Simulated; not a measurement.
# Tm2Mg: a trial structure relaxed

Where does this trial cell of Tm2Mg go when cell and atoms are let free?

Computed with an electronic-structure code (DFT PBE, scalar-relativistic, plane waves, PAW; 4f electrons in the core of a trivalent norm-conserving potential, unless a step's input says otherwise).

### Step 1. The starting structure

Symmetry: Fm-3m, No. 225, cubic system. The conventional cell has a = 6.535 Å, b = 6.535 Å, c = 6.535 Å, α = 90.00°, β = 90.00°, γ = 90.00°. Around Tm (site symmetry -43m) lie 4 Mg at 2.83 Å. Mg (site symmetry m-3m) has 8 Tm at 2.83 Å in its first shell of neighbours.

Structure file:

```
CELL_PARAMETERS angstrom
0.00000 3.26755 3.26755
3.26755 0.00000 3.26755
3.26755 3.26755 0.00000
ATOMIC_POSITIONS crystal
Tm 0.75000 0.75000 0.75000
Tm 0.25000 0.25000 0.25000
Mg 0.00000 0.00000 0.00000
```

A structure generator made this guess: species swapped into a database cell of Be2B (Fm-3m, No. 225), with Tm on the Be sites and Mg on the B sites. Lengths come from tabulated atomic sizes and are only a guess.

### Step 2. The guess as it stands, on a coarse mesh

File input.yaml:

```yaml
crystal:
  lattice:
    - [0.0, 3.26754578, 3.26754578]
    - [3.26754578, 0.0, 3.26754578]
    - [3.26754578, 3.26754578, 0.0]
  atoms:
    - { symbol: Tm, position: [0.75, 0.75, 0.75] }
    - { symbol: Tm, position: [0.25, 0.25, 0.25] }
    - { symbol: Mg, position: [0.0, 0.0, 0.0] }
basis:
  ecutwfc: 690
kpoints:
  mp_grid: { grid: [4, 4, 4] }
hamiltonian:
  xc: pbe
  pseudopotentials:
    kind: paw
    paw: { Tm: "pseudopotentials/pbe/nc/lanthanide_3plus/Tm.nc.paw" }
scf:
  occupations: { method: gaussian, width: 0.1 }
  lower_state_search: "off"
output:
  forces: true
  stress: true
  eigenvalues: true
```

On the command line:

```sh
dft run input.yaml --threads 1 --pin off --max-ram 2560MiB --backend cpu --events-out ev --progress --plain --runs-dir out
```

The program printed, shortened:

```text
[...]
SCF converged after 7 iterations
Free energy (F): -4416.858567 eV
[...]
E sigma→0 (E₀):  -4416.837083 eV
Entropy (-TS):   -0.042967 eV (-14.322 meV/atom)
Fermi energy:    10.602730 eV
[...]
--- Forces (eV/Å), atoms counted from 1 ---
  atom   1  Tm     0.00000000     0.00000000     0.00000000
  atom   2  Tm    -0.00000000     0.00000000    -0.00000000
  atom   3  Mg     0.00000000    -0.00000000     0.00000000
[...]
--- Stress (GPa, compression-positive) ---
       20.210842       0.000000      -0.000000
        0.000000      20.210842      -0.000000
        0.000000      -0.000000      20.210842
  P = ⅓ Tr σ = 20.2108 GPa (202.108 kbar)
--- Band table (eV; the first three rows and the last of 8) ---
  k-point 0: bands = ["-64.1789", "-41.5583", "-41.4661", "-30.9404", "-30.9404", "-30.9404", "-14.6381", "-14.6381", "-14.6381", "-14.2011", "-14.2011", "-14.2011", "4.3852", "9.4327", "9.4327", "9.4327", "10.1248", "10.1248", "16.0639", "16.1598"]
[...]
```

Wall time 3.3 s (1 thread of Intel Xeon at 2.50GHz (Skylake/Cascade Lake), shared host); peak memory 0.33 GiB.

From the probe: pressure 20.2 GPa, largest force 0.00 eV/Å, gap on this mesh none (metal). A cheap, loose relaxation comes first.

### Step 3. Rough relaxation on the coarse mesh

Edit input.yaml of step 2 so:

```diff
@@ -25 +25,6 @@
   eigenvalues: true
+relax:
+  adjacent_minimum: "off"
+  f_tol: 0.04
+  max_steps: 70
+  cell: { stress_tol: 0.4 }
```

On the command line:

```sh
dft run input.yaml --threads 1 --pin off --max-ram 2560MiB --backend cpu --events-out ev --progress --plain --runs-dir out
```

The program printed:

```text
Warning: RAYON_NUM_THREADS=1 ignored (pool sized by the plan → 1); use --threads N
Tm: read from a norm-conserving record beside PAW files; such a site has no one-centre terms, and under a hybrid no exact exchange with its core (scaled_semilocal), whatever hamiltonian.pseudopotentials.frozen_core_exchange says
Engine: dft, x86_64-unknown-linux-gnu
Pseudopotentials: kind: paw
Pseudopotential: Tm, nc, valence charge 11, recommended cutoff 680.284656 eV (normal), <dir>
Pseudopotential: Mg, paw, valence charge 10, recommended cutoff 420 eV (normal), Mg.paw
Functional definition: PBE
  parameter kappa = 0.804
  parameter beta = 0.06672455060314922
  exchange = pbe_x(kappa = kappa, mu = beta*pi^2/3)
  correlation = pbe_c(beta = beta)
Crystal: 3 atoms, lattice volume = 69.774 Å³
Basis set: ecut = 690 eV, 2837 PW (Γ), exchange–correlation on 80×80×80 points (8 copies of the dense FFT grid, shifted against one another)
Bands: 20, of which v1, the nominal top of the filled ones, is band 16 counted from 1 (15 counted from 0)
Symmetry: 48 space group operations
Space group: Fm-3m (ITA 225), of the structure as read, at distance tolerance 4.1e-5 Å
k-points: 8 of 64
Non-local potential: Tm, projectors of the file, l = 0: 2, l = 1: 2, l = 2: 2, l = 3: 1
Non-local potential: Mg, projectors of the file, l = 0: 3, l = 1: 2, l = 2: 1
PAW form: soft (Blöchl's): semilocal exchange-correlation on the pseudo side does not see the compensation charge
PAW one-centre angular grid: Mg, 110 points (default); XC on 64 Gauss nodes
Initial density: superposition of atomic densities (chi_scale 0.1, normalization cell, long waves kept (reshape's long-wave potential 0.00 eV rms))
Initial wavefunctions: pseudopotential atomic-orbital guess
Functional: x = pbe(κ = 0.804, μ = 0.2195149727645171), c = pbe(β = 0.06672455060314922)
SCF iter   1: F=—  HF=-4416.926738 eV  |F-HF|=—  |Δ(HF+E_count)|=         —  Δρ=1.46e-2  dr2=1.71e-1  ethr=3.10e-3  ⟨swp⟩=5.1  Hψ=691  notcnv=0
preconditioner: auto → Kerker (q_TF=auto, 2.396 Å⁻¹)  [metal: Δε(μ)=0.003 eV  Ē_g=3.402 eV  σ=0.100 eV  W_gap=0.02  n_scr=14 (ndim 8)  ℏωp=12.6 eV  f_vac=0.000  D(μ)=8.05/eV (n_scr^D=112)]
SCF iter   2: F=—  HF=-4416.878161 eV  |F-HF|=—  |Δ(HF+E_count)|=   4.86e-2  Δρ=9.45e-3  dr2=7.12e-2  ethr=5.34e-4  ⟨swp⟩=2.0  Hψ=243  notcnv=0
SCF iter   3: F=—  HF=-4416.858500 eV  |F-HF|=—  |Δ(HF+E_count)|=   1.97e-2  Δρ=1.54e-3  dr2=1.17e-3  ethr=2.23e-4  ⟨swp⟩=2.4  Hψ=286  notcnv=0
SCF iter   4: F=—  HF=-4416.858575 eV  |F-HF|=—  |Δ(HF+E_count)|=   7.57e-5  Δρ=2.45e-4  dr2=3.60e-5  ethr=3.67e-6  ⟨swp⟩=2.6  Hψ=268  notcnv=0
SCF iter   5: F=—  HF=-4416.858566 eV  |F-HF|=—  |Δ(HF+E_count)|=   9.26e-6  Δρ=7.28e-5  dr2=3.57e-6  ethr=1.12e-7  ⟨swp⟩=2.1  Hψ=272  notcnv=0
SCF iter   6: F=—  HF=-4416.858567 eV  |F-HF|=—  |Δ(HF+E_count)|=   8.04e-7  Δρ=1.84e-5  dr2=2.23e-7  ethr=1.12e-8  ⟨swp⟩=2.4  Hψ=237  notcnv=0
SCF iter   7: F=-4416.858567 eV  HF=-4416.858567 eV  |F-HF|=6.45e-9  |Δ(HF+E_count)|=   5.17e-8  Δρ=4.28e-6  dr2=2.43e-8  ethr=3.13e-10  ⟨swp⟩=5.0  Hψ=688  notcnv=0
SCF 1 converged in 7 iterations: F = -4416.858567 eV  dr2 = 2.43e-8
relax step   1: F+E_penalty+E_count = -4416.85856703 eV  Δ(F+E_penalty+E_count) = +0.000e0 eV  max|allowed force component| = 6.361e-18 eV/Å  Δτ_max = 0.0000 Å  P = +20.211 GPa  Ω = 69.774 Å³  (7 SCF iters, dr2 threshold 1.00e-7 eV, accepted)
Crystal: 3 atoms, lattice volume = 80.484 Å³
Basis set: ecut = 690 eV, 3287 PW (Γ), exchange–correlation on 80×80×80 points (8 copies of the dense FFT grid, shifted against one another)
Initial density: handed on by an earlier stage of this run
Initial wavefunctions: those handed on with the density
iter 1 solved again at ethr=3.64e-5 eV; its pass at ethr=3.10e-3 eV (dr2=1.16e-2 eV) is discarded
SCF iter   1: F=—  HF=-4417.762045 eV  |F-HF|=—  |Δ(HF+E_count)|=         —  Δρ=3.35e-3  dr2=1.14e-2  ethr=3.64e-5  ⟨swp⟩=1.9  Hψ=1050  notcnv=0
preconditioner: auto → Kerker (q_TF=auto, 2.340 Å⁻¹)  [metal: Δε(μ)=0.092 eV  Ē_g=3.137 eV  σ=0.100 eV  W_gap=0.48  n_scr=14 (ndim 8)  ℏωp=11.7 eV  f_vac=0.000  D(μ)=6.37/eV (n_scr^D=64)]
SCF iter   2: F=—  HF=-4417.759139 eV  |F-HF|=—  |Δ(HF+E_count)|=   2.91e-3  Δρ=2.08e-3  dr2=5.23e-3  ethr=3.55e-5  ⟨swp⟩=1.0  Hψ=160  notcnv=0
preconditioner: auto → none  [insulator: Δε(μ)=0.097 eV  Ē_g=3.131 eV  σ=0.100 eV  W_gap=0.50  n_scr=14 (ndim 8)  ℏωp=11.7 eV  f_vac=0.000  D(μ)=6.53/eV (n_scr^D=64)  ε∞_Penn≈15.0]
SCF iter   3: F=—  HF=-4417.757071 eV  |F-HF|=—  |Δ(HF+E_count)|=   2.07e-3  Δρ=3.19e-4  dr2=1.07e-4  ethr=1.64e-5  ⟨swp⟩=2.0  Hψ=196  notcnv=0
SCF iter   4: F=—  HF=-4417.757059 eV  |F-HF|=—  |Δ(HF+E_count)|=   1.19e-5  Δρ=6.94e-5  dr2=4.10e-6  ethr=3.35e-7  ⟨swp⟩=2.6  Hψ=287  notcnv=0
SCF iter   5: F=-4417.757058 eV  HF=-4417.757058 eV  |F-HF|=4.60e-9  |Δ(HF+E_count)|=   5.78e-7  Δρ=1.31e-5  dr2=1.39e-7  ethr=9.37e-10  ⟨swp⟩=7.4  Hψ=825  notcnv=0
SCF 2 converged in 5 iterations: F = -4417.757058 eV  dr2 = 1.39e-7
relax step   2: F+E_penalty+E_count = -4417.75705815 eV  Δ(F+E_penalty+E_count) = -8.985e-1 eV  max|allowed force component| = 1.696e-17 eV/Å  Δτ_max = 0.0000 Å  P = +8.193 GPa  Ω = 80.484 Å³  energy of the carried Pulay correction = -1.769e-2 eV  (5 SCF iters, dr2 threshold 3.00e-7 eV, accepted)
Crystal: 3 atoms, lattice volume = 89.856 Å³
Basis set: ecut = 690 eV, 3695 PW (Γ), exchange–correlation on 80×80×80 points (8 copies of the dense FFT grid, shifted against one another)
iter 1 solved again at ethr=9.07e-6 eV; its pass at ethr=3.10e-3 eV (dr2=2.90e-3 eV) is discarded
SCF iter   1: F=—  HF=-4418.012696 eV  |F-HF|=—  |Δ(HF+E_count)|=         —  Δρ=1.79e-3  dr2=2.81e-3  ethr=9.07e-6  ⟨swp⟩=2.0  Hψ=1086  notcnv=0
preconditioner: auto → Kerker (q_TF=auto, 2.297 Å⁻¹)  [metal: Δε(μ)=0.036 eV  Ē_g=2.956 eV  σ=0.100 eV  W_gap=0.20  n_scr=14 (ndim 8)  ℏωp=11.1 eV  f_vac=0.000  D(μ)=5.23/eV (n_scr^D=58)]
SCF iter   2: F=—  HF=-4418.011907 eV  |F-HF|=—  |Δ(HF+E_count)|=   7.89e-4  Δρ=1.10e-3  dr2=1.29e-3  ethr=8.80e-6  ⟨swp⟩=1.0  Hψ=160  notcnv=0
SCF iter   3: F=—  HF=-4418.011454 eV  |F-HF|=—  |Δ(HF+E_count)|=   4.52e-4  Δρ=1.80e-4  dr2=3.15e-5  ethr=4.03e-6  ⟨swp⟩=2.2  Hψ=224  notcnv=0
SCF iter   4: F=—  HF=-4418.011453 eV  |F-HF|=—  |Δ(HF+E_count)|=   1.26e-6  Δρ=5.62e-5  dr2=6.82e-6  ethr=9.83e-8  ⟨swp⟩=2.1  Hψ=221  notcnv=0
SCF iter   5: F=—  HF=-4418.011452 eV  |F-HF|=—  |Δ(HF+E_count)|=   8.18e-7  Δρ=2.22e-5  dr2=8.49e-7  ethr=2.13e-8  ⟨swp⟩=2.0  Hψ=274  notcnv=0
SCF iter   6: F=-4418.011452 eV  HF=-4418.011452 eV  |F-HF|=6.50e-9  |Δ(HF+E_count)|=   2.99e-7  Δρ=9.17e-6  dr2=1.12e-7  ethr=9.37e-10  ⟨swp⟩=5.5  Hψ=671  notcnv=0
SCF 3 converged in 6 iterations: F = -4418.011452 eV  dr2 = 1.12e-7
relax step   3: F+E_penalty+E_count = -4418.01145211 eV  Δ(F+E_penalty+E_count) = -2.544e-1 eV  max|allowed force component| = 1.542e-17 eV/Å  Δτ_max = 0.0000 Å  P = +1.398 GPa  Ω = 89.856 Å³  energy of the carried Pulay correction = -3.125e-2 eV  (6 SCF iters, dr2 threshold 3.00e-7 eV, accepted)
Crystal: 3 atoms, lattice volume = 92.059 Å³
Basis set: ecut = 690 eV, 3767 PW (Γ), exchange–correlation on 80×80×80 points (8 copies of the dense FFT grid, shifted against one another)
iter 1 solved again at ethr=3.17e-7 eV; its pass at ethr=3.10e-3 eV (dr2=1.01e-4 eV) is discarded
SCF iter   1: F=—  HF=-4418.018955 eV  |F-HF|=—  |Δ(HF+E_count)|=         —  Δρ=3.68e-4  dr2=8.52e-5  ethr=3.17e-7  ⟨swp⟩=2.5  Hψ=1089  notcnv=0
preconditioner: auto → Kerker (q_TF=auto, 2.288 Å⁻¹)  [metal: Δε(μ)=0.028 eV  Ē_g=2.911 eV  σ=0.100 eV  W_gap=0.16  n_scr=14 (ndim 8)  ℏωp=10.9 eV  f_vac=0.000  D(μ)=5.25/eV (n_scr^D=58)]
SCF iter   2: F=—  HF=-4418.018928 eV  |F-HF|=—  |Δ(HF+E_count)|=   2.75e-5  Δρ=2.22e-4  dr2=3.71e-5  ethr=2.66e-7  ⟨swp⟩=1.0  Hψ=160  notcnv=0
SCF iter   3: F=—  HF=-4418.018919 eV  |F-HF|=—  |Δ(HF+E_count)|=   8.68e-6  Δρ=3.47e-5  dr2=1.33e-6  ethr=1.16e-7  ⟨swp⟩=2.2  Hψ=224  notcnv=0
SCF iter   4: F=-4418.018919 eV  HF=-4418.018919 eV  |F-HF|=8.26e-8  |Δ(HF+E_count)|=   1.57e-7  Δρ=8.80e-6  dr2=1.75e-7  ethr=9.37e-10  ⟨swp⟩=5.4  Hψ=695  notcnv=0
SCF 4 converged in 4 iterations: F = -4418.018919 eV  dr2 = 1.75e-7
relax step   4: F+E_penalty+E_count = -4418.01891913 eV  Δ(F+E_penalty+E_count) = -7.467e-3 eV  max|allowed force component| = 2.621e-17 eV/Å  Δτ_max = 0.0000 Å  P = +0.138 GPa  Ω = 92.059 Å³  energy of the carried Pulay correction = -3.421e-2 eV  (4 SCF iters, dr2 threshold 3.00e-7 eV, accepted)
Basis set: ecut = 690 eV, 3767 PW (Γ), exchange–correlation on 90×90×90 points (8 copies of the dense FFT grid, shifted against one another)
Initial wavefunctions: pseudopotential atomic-orbital guess (no wavefunctions were taken with the density)
iter 1 solved again at ethr=9.25e-7 eV; its pass at ethr=3.10e-3 eV (dr2=2.96e-4 eV) is discarded
SCF iter   1: F=—  HF=-4418.143901 eV  |F-HF|=—  |Δ(HF+E_count)|=         —  Δρ=2.07e-3  dr2=2.85e-4  ethr=9.25e-7  ⟨swp⟩=2.6  Hψ=1099  notcnv=0
preconditioner: auto → Kerker (q_TF=auto, 2.288 Å⁻¹)  [metal: Δε(μ)=0.029 eV  Ē_g=2.909 eV  σ=0.100 eV  W_gap=0.16  n_scr=14 (ndim 8)  ℏωp=10.9 eV  f_vac=0.000  D(μ)=5.27/eV (n_scr^D=58)]
SCF iter   2: F=—  HF=-4418.144493 eV  |F-HF|=—  |Δ(HF+E_count)|=   5.91e-4  Δρ=1.08e-3  dr2=7.67e-5  ethr=8.90e-7  ⟨swp⟩=1.0  Hψ=160  notcnv=0
SCF iter   3: F=—  HF=-4418.144724 eV  |F-HF|=—  |Δ(HF+E_count)|=   2.31e-4  Δρ=2.18e-5  dr2=3.16e-7  ethr=2.40e-7  ⟨swp⟩=2.0  Hψ=243  notcnv=0
SCF iter   4: F=—  HF=-4418.144786 eV  |F-HF|=—  |Δ(HF+E_count)|=   6.20e-5  Δρ=5.49e-6  dr2=2.88e-8  ethr=9.87e-10  ⟨swp⟩=2.0  Hψ=284  notcnv=0
SCF iter   5: F=—  HF=-4418.144786 eV  |F-HF|=—  |Δ(HF+E_count)|=   3.13e-9  Δρ=1.24e-6  dr2=4.42e-9  ethr=8.99e-11  ⟨swp⟩=2.2  Hψ=221  notcnv=0
SCF iter   6: F=-4418.144786 eV  HF=-4418.144786 eV  |F-HF|=7.19e-11  |Δ(HF+E_count)|=   1.20e-9  Δρ=3.74e-7  dr2=1.96e-10  ethr=6.00e-12  ⟨swp⟩=4.6  Hψ=563  notcnv=0
SCF 5 converged in 6 iterations: F = -4418.144786 eV  dr2 = 1.96e-10
relax step   5: F+E_penalty+E_count = -4418.14478575 eV  Δ(F+E_penalty+E_count) = -1.259e-1 eV  max|allowed force component| = 2.313e-17 eV/Å  Δτ_max = 0.0000 Å  P = +1.636 GPa  Ω = 92.059 Å³  stress off target by 1.64e0 GPa  SCF on the basis re-selected at this cell (its energy is not comparable with the rows above)  (6 SCF iters)
basis re-selected at this cell: Δ(F+E_penalty+E_count) = -1.259e-1 eV, ΔP = +1.498 GPa vs the last step (what re-selecting the basis moved, of the pressure what is left beyond the Pulay correction that the steps carried, after the strain that the cell walked since its last selection, with what the two solves' SCF thresholds leave and, on support functions, any second-order correction that the steps lacked; it is no measure of the basis error at this ecutwfc). The dense FFT grid was sized anew with the basis: this SCF ran on 45×45×45 points, the steps before it on 40×40×40, so part of this shift can come from that change (see relax.cell in the input reference). This SCF's stress stands 1.64e0 GPa from its target on what of the cell is left free (relax.cell.stress_tol is 4.00e-1 GPa) and its largest allowed force component is 2.31e-17 eV/Å (relax.f_tol is 4.00e-2 eV/Å): not within both, so this SCF does not close the relaxation
Crystal: 3 atoms, lattice volume = 95.026 Å³
Basis set: ecut = 690 eV, 3839 PW (Γ), exchange–correlation on 90×90×90 points (8 copies of the dense FFT grid, shifted against one another)
iter 1 solved again at ethr=5.77e-7 eV; its pass at ethr=3.10e-3 eV (dr2=1.84e-4 eV) is discarded
SCF iter   1: F=—  HF=-4418.158475 eV  |F-HF|=—  |Δ(HF+E_count)|=         —  Δρ=4.21e-4  dr2=1.34e-4  ethr=5.77e-7  ⟨swp⟩=2.9  Hψ=1068  notcnv=0
preconditioner: auto → none  [insulator: Δε(μ)=0.130 eV  Ē_g=2.848 eV  σ=0.100 eV  W_gap=0.51  n_scr=14 (ndim 8)  ℏωp=10.8 eV  f_vac=0.000  D(μ)=5.12/eV (n_scr^D=58)  ε∞_Penn≈15.3]
SCF iter   2: F=—  HF=-4418.158429 eV  |F-HF|=—  |Δ(HF+E_count)|=   4.56e-5  Δρ=2.10e-4  dr2=2.62e-5  ethr=4.18e-7  ⟨swp⟩=2.0  Hψ=195  notcnv=0
SCF iter   3: F=—  HF=-4418.158425 eV  |F-HF|=—  |Δ(HF+E_count)|=   4.88e-6  Δρ=3.42e-5  dr2=1.94e-6  ethr=8.19e-8  ⟨swp⟩=2.0  Hψ=291  notcnv=0
SCF iter   4: F=-4418.158424 eV  HF=-4418.158424 eV  |F-HF|=1.08e-8  |Δ(HF+E_count)|=   5.04e-7  Δρ=7.58e-6  dr2=4.57e-8  ethr=9.37e-10  ⟨swp⟩=6.8  Hψ=786  notcnv=0
SCF 6 converged in 4 iterations: F = -4418.158424 eV  dr2 = 4.57e-8
relax step   6: F+E_penalty+E_count = -4418.15842402 eV  Δ(F+E_penalty+E_count) = -1.364e-2 eV  max|allowed force component| = 3.701e-17 eV/Å  Δτ_max = 0.0000 Å  P = +0.358 GPa  Ω = 95.026 Å³  energy of the carried Pulay correction = -4.536e-3 eV  (4 SCF iters, dr2 threshold 3.00e-7 eV, accepted)
iter 1 solved again at ethr=1.69e-8 eV; its pass at ethr=3.10e-3 eV (dr2=5.42e-6 eV) is discarded
SCF iter   1: F=—  HF=-4418.163106 eV  |F-HF|=—  |Δ(HF+E_count)|=         —  Δρ=1.35e-4  dr2=1.10e-6  ethr=1.69e-8  ⟨swp⟩=3.8  Hψ=1241  notcnv=0
preconditioner: auto → none  [insulator: Δε(μ)=0.130 eV  Ē_g=2.846 eV  σ=0.100 eV  W_gap=0.51  n_scr=14 (ndim 8)  ℏωp=10.8 eV  f_vac=0.000  D(μ)=5.15/eV (n_scr^D=58)  ε∞_Penn≈15.3]
SCF iter   2: F=—  HF=-4418.163168 eV  |F-HF|=—  |Δ(HF+E_count)|=   6.12e-5  Δρ=6.76e-5  dr2=2.69e-7  ethr=3.42e-9  ⟨swp⟩=2.0  Hψ=243  notcnv=0
SCF iter   3: F=—  HF=-4418.163169 eV  |F-HF|=—  |Δ(HF+E_count)|=   1.40e-6  Δρ=1.96e-6  dr2=5.01e-9  ethr=8.40e-10  ⟨swp⟩=2.0  Hψ=243  notcnv=0
SCF iter   4: F=-4418.163169 eV  HF=-4418.163169 eV  |F-HF|=1.28e-10  |Δ(HF+E_count)|=  9.19e-10  Δρ=4.71e-7  dr2=5.12e-11  ethr=6.00e-12  ⟨swp⟩=6.0  Hψ=699  notcnv=0
SCF 7 converged in 4 iterations: F = -4418.163169 eV  dr2 = 5.12e-11
relax step   7: F+E_penalty+E_count = -4418.16316905 eV  Δ(F+E_penalty+E_count) = -4.745e-3 eV  max|allowed force component| = 2.621e-17 eV/Å  Δτ_max = 0.0000 Å  P = +0.366 GPa  Ω = 95.026 Å³  stress off target by 3.66e-1 GPa  SCF on the basis re-selected at this cell (its energy is not comparable with the rows above)  (4 SCF iters)
basis re-selected at this cell: Δ(F+E_penalty+E_count) = -4.745e-3 eV, ΔP = +0.008 GPa vs the last step (what re-selecting the basis moved, of the pressure what is left beyond the Pulay correction that the steps carried, after the strain that the cell walked since its last selection, with what the two solves' SCF thresholds leave and, on support functions, any second-order correction that the steps lacked; it is no measure of the basis error at this ecutwfc). This SCF's stress stands 3.66e-1 GPa from its target on what of the cell is left free (relax.cell.stress_tol is 4.00e-1 GPa) and its largest allowed force component is 2.62e-17 eV/Å (relax.f_tol is 4.00e-2 eV/Å): within both
SCF converged after 4 iterations
Free energy (F): -4418.163169 eV
Harris-Foulkes:  -4418.163169 eV  (|F-HF|=1.28e-10)
Internal energy: -4418.137426 eV  (E = F + TS)
E sigma→0 (E₀):  -4418.150297 eV
Entropy (-TS):   -0.025743 eV (-8.581 meV/atom)
Fermi energy:    7.358932 eV
--- Per-component energies (eV) ---
  E_band       = -702.196094
  E_kinetic    = 693.559094
  E_local      = -3123.416335  (includes V_loc(G=0)·N_el)
  E_nonlocal   = 60.381484
  E_hartree    = 1074.116692
  E_xc         = -659.769266
  E_vxc        = -454.533697  (∫ρ·V_xc dr)
  E_paw        = -291.687262  (= ΣΔE_a)
  E_vpaw       = -26.420024  (= ΣTr[D̂ρ^β])
  E_aug_tail   = -0.000001  (compensation charges beyond the density's cutoff)
  E_ewald      = -2171.321830
  E_smearing   = -0.025743  (= −TS)
  E_closure    = -0.000000  (closes the sum)
  Σ components = -4418.163169   (vs F -4418.163169, Δ=0.00e0)
--- Forces (eV/Å), atoms counted from 1 ---
  atom   1  Tm    -0.00000000    -0.00000000    -0.00000000
  atom   2  Tm     0.00000000     0.00000000     0.00000000
  atom   3  Mg     0.00000000    -0.00000000     0.00000000
  max |Σ_I F_I| component: 9.25e-18 eV/Å
--- Stress (GPa, compression-positive) ---
        0.365948      -0.000000       0.000000
       -0.000000       0.365948      -0.000000
        0.000000      -0.000000       0.365948
  P = ⅓ Tr σ = 0.3659 GPa (3.659 kbar)
--- Band table (eV; the first three rows and the last of 8) ---
  k-point 0: bands = ["-67.6306", "-45.7947", "-45.7728", "-34.3859", "-34.3859", "-34.3859", "-18.6260", "-18.6260", "-18.6260", "-18.4687", "-18.4687", "-18.4687", "1.7660", "6.5923", "6.5923", "6.5923", "7.2029", "7.2029", "11.2632", "11.2632"]
  k-point 1: bands = ["-67.6306", "-45.7915", "-45.7759", "-34.3859", "-34.3859", "-34.3859", "-18.6069", "-18.6041", "-18.6041", "-18.4965", "-18.4928", "-18.4928", "2.4164", "6.0468", "6.9237", "6.9237", "7.5426", "7.5426", "9.5489", "10.2507"]
  k-point 2: bands = ["-67.6306", "-45.7837", "-45.7837", "-34.3859", "-34.3859", "-34.3858", "-18.5575", "-18.5536", "-18.5498", "-18.5498", "-18.5489", "-18.5489", "3.7350", "4.7709", "7.3499", "7.3499", "8.2076", "8.2076", "8.6796", "9.1781"]
  k-point 7: bands = ["-67.6306", "-45.7837", "-45.7837", "-34.3860", "-34.3859", "-34.3859", "-18.6627", "-18.6595", "-18.5510", "-18.5510", "-18.4437", "-18.4424", "4.6233", "5.3299", "5.3299", "6.7134", "8.1285", "8.3185", "8.3185", "9.4887"]
--- Relaxed structure (5 steps of the walk, 5 accepted, 2 SCFs on fresh bases) ---
  F+E_penalty+E_count = -4418.16316905 eV   max|allowed force component| = 2.621e-17 eV/Å   (the final SCF, on the basis selected at the relaxed cell)
  cell:  # Å, volume = 95.0260 Å³
    - [-1.948979802582563e-33, 3.6219091618626464, 3.6219091618626464]
    - [3.6219091618626464, 5.222756333717979e-34, 3.6219091618626464]
    - [3.6219091618626464, 3.6219091618626464, 5.85967783782993e-34]
  atoms:
    - { symbol: Tm, position: [0.7500000000000001, 0.7500000000000001, 0.7500000000000001] }
    - { symbol: Tm, position: [0.25, 0.25, 0.25] }
    - { symbol: Mg, position: [1.1152040365156632e-33, -1.4951495061357153e-33, -1.218443831549021e-34] }
```

Wall time 23 s (1 thread of Intel Xeon at 2.50GHz (Skylake/Cascade Lake), shared host); peak memory 0.39 GiB.

Step by step:

| step | energy from step 1 (eV/cell) | largest force component (eV/Å) | pressure (GPa) | volume (Å³) |
| --- | --- | --- | --- | --- |
| 1 | 0.0000 | 0.0000 | 20.21 | 69.77 |
| 2 | -0.8985 | 0.0000 | 8.19 | 80.48 |
| 3 | -1.1529 | 0.0000 | 1.40 | 89.86 |
| 4 | -1.1604 | 0.0000 | 0.14 | 92.06 |
| 5 | -1.2862 | 0.0000 | 1.64 | 92.06 |
| 6 | -1.2999 | 0.0000 | 0.36 | 95.03 |
| 7 | -1.3046 | 0.0000 | 0.37 | 95.03 |

Step 1 is the start. Steps 5, 7 each repeat the geometry before them on a plane-wave basis chosen anew, so the energy can jump there without any move.

Lengths and angles in the start's conventional setting:

|  | before | after | change |
| --- | --- | --- | --- |
| a (Å) | 6.535 | 7.244 | +10.8 % |
| b (Å) | 6.535 | 7.244 | +10.8 % |
| c (Å) | 6.535 | 7.244 | +10.8 % |
| volume (Å³/atom) | 23.26 | 31.68 | +36.2 % |
| shortest distance (Å) | 2.830 | 3.137 | +10.8 % |
| space group (0.01 Å) | Fm-3m | Fm-3m | same |

The run keeps the 48 symmetry operations of the start, so it could not have lowered the symmetry.

(Continued in part 2 of 2.)
